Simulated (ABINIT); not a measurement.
A calculation with ABINIT 10.8.3 (patched build) of Ge2W (ASE script, structure from a P1 CIF):

File run.py:

```python
import json, os
import numpy as np
from ase.units import GPa
from ase.calculators.abinit import Abinit, AbinitProfile
from ase.io import read

atoms = read('Ge2W.cif')

profile = AbinitProfile(command='abinit', pp_paths=[os.path.abspath('pseudos')])
params = dict(
    pps='pawxml', xc='PBE',
    ecut=598.6505,
    pawecutdg=1197.301,
    kptopt=1,
    ngkpt=[11, 11, 11],
    nshiftk=1,
    shiftk=[0.0, 0.0, 0.0],
    ixc=11,
    nband=26,
    occopt=3,
    tsmear=0.05,
    nstep=100,
    tolvrs=1e-09,
    prtwf=0,
    prtden=0,
)

atoms.calc = Abinit(profile=profile, directory='run', **params)
energy = atoms.get_potential_energy()
forces = atoms.get_forces()
stress = atoms.get_stress()
print(f'energy {energy:.6f} eV')
print('forces (eV/A)')
print(np.round(forces, 5))
print('stress (GPa, Voigt, tension positive)', np.round(stress / GPa, 4))
json.dump(dict(energy=energy, forces=forces.tolist(), stress=stress.tolist(), cell=atoms.cell.tolist(), frac=atoms.get_scaled_positions(wrap=False).tolist()), open('results.json', 'w'))
```

Ge2W.cif

```cif
data_Ge2W
_cell_length_a 4.72106090
_cell_length_b 4.72106090
_cell_length_c 4.72106090
_cell_angle_alpha 138.82763665
_cell_angle_beta 138.82763665
_cell_angle_gamma 59.63776965
_space_group_name_H-M_alt 'P1'
_space_group_name_Hall 'P 1'
_space_group_IT_number 1
loop_
_space_group_symop_operation_xyz
'x,y,z'
loop_
_atom_site_label
_atom_site_type_symbol
_atom_site_symmetry_multiplicity
_atom_site_Wyckoff_symbol
_atom_site_fract_x
_atom_site_fract_y
_atom_site_fract_z
_atom_site_occupancy
W1 W 1 a 0.0000000000 0.0000000000 0.0000000000 1
Ge1 Ge 1 a 0.6667000000 0.6667000000 0.0000000000 1
Ge2 Ge 1 a 0.3333000000 0.3333000000 0.0000000000 1
```

Potentials or basis: JTH PAW PBE v2.0.

Command:

```console
$ python run.py
```

Problem. Write the same calculation in another form: native input, structure from a POSCAR.

Solution. As run:

File run.abi:

```
# Pseudopotentials
pp_dirpath "./"
pseudos "W.GGA_PBE-JTH.xml, Ge.GGA_PBE-JTH.xml"

# Structure
structure "poscar:POSCAR"
natom 3

# Plane-wave basis
ecut 22.0
pawecutdg 44.0

# k points
kptopt 1
ngkpt 11 11 11
nshiftk 1
shiftk 0.0 0.0 0.0

# Exchange and correlation
ixc 11

# Bands and occupations
nband 26
occopt 3
tsmear 0.00183747

# SCF cycle
nstep 100
tolvrs 1.0e-9

# Output
iomode 3
prtwf 0
prtden 0
prteig 0
prtebands 0
```

Contents of POSCAR:

```
Ge2W
1.0
   -1.6600000000      1.6600000000      4.0960000000
    1.6600000000     -1.6600000000      4.0960000000
    1.6600000000      1.6600000000     -4.0960000000
W Ge
1 2
Direct
    0.0000000000      0.0000000000      0.0000000000  W
    0.6667000000      0.6667000000      0.0000000000  Ge
    0.3333000000      0.3333000000      0.0000000000  Ge
```

Potentials or basis: JTH PAW PBE v2.0.

Run with:

```console
$ abinit run.abi > log 2>&1
```

Both were run:

|  | ASE script, structure from a P1 CIF | native input, structure from a POSCAR |
| --- | --- | --- |
| Pressure | 4.0 GPa | 4.0 GPa |
| Largest force | 0.581 eV/Å | 0.581 eV/Å |
| Band gap on the k mesh | none (metal or under the smearing width) | none (metal or under the smearing width) |
| Valence electrons inside the program's atomic spheres | W 11.70; Ge 12.45 | W 11.70; Ge 12.45 |

Keys that steer only the numerical path or the files written may differ.

Caveat: the cell's inner coordinates are idealised or old, which leaves forces on the atoms.

Of two timed runs behind this (PBE single point; inputs of 3 atoms), the shorter needed 5.8 min of wall time and the longer 5.9 min, on one thread of Arm Neoverse V2. The hosts were shared with other jobs.
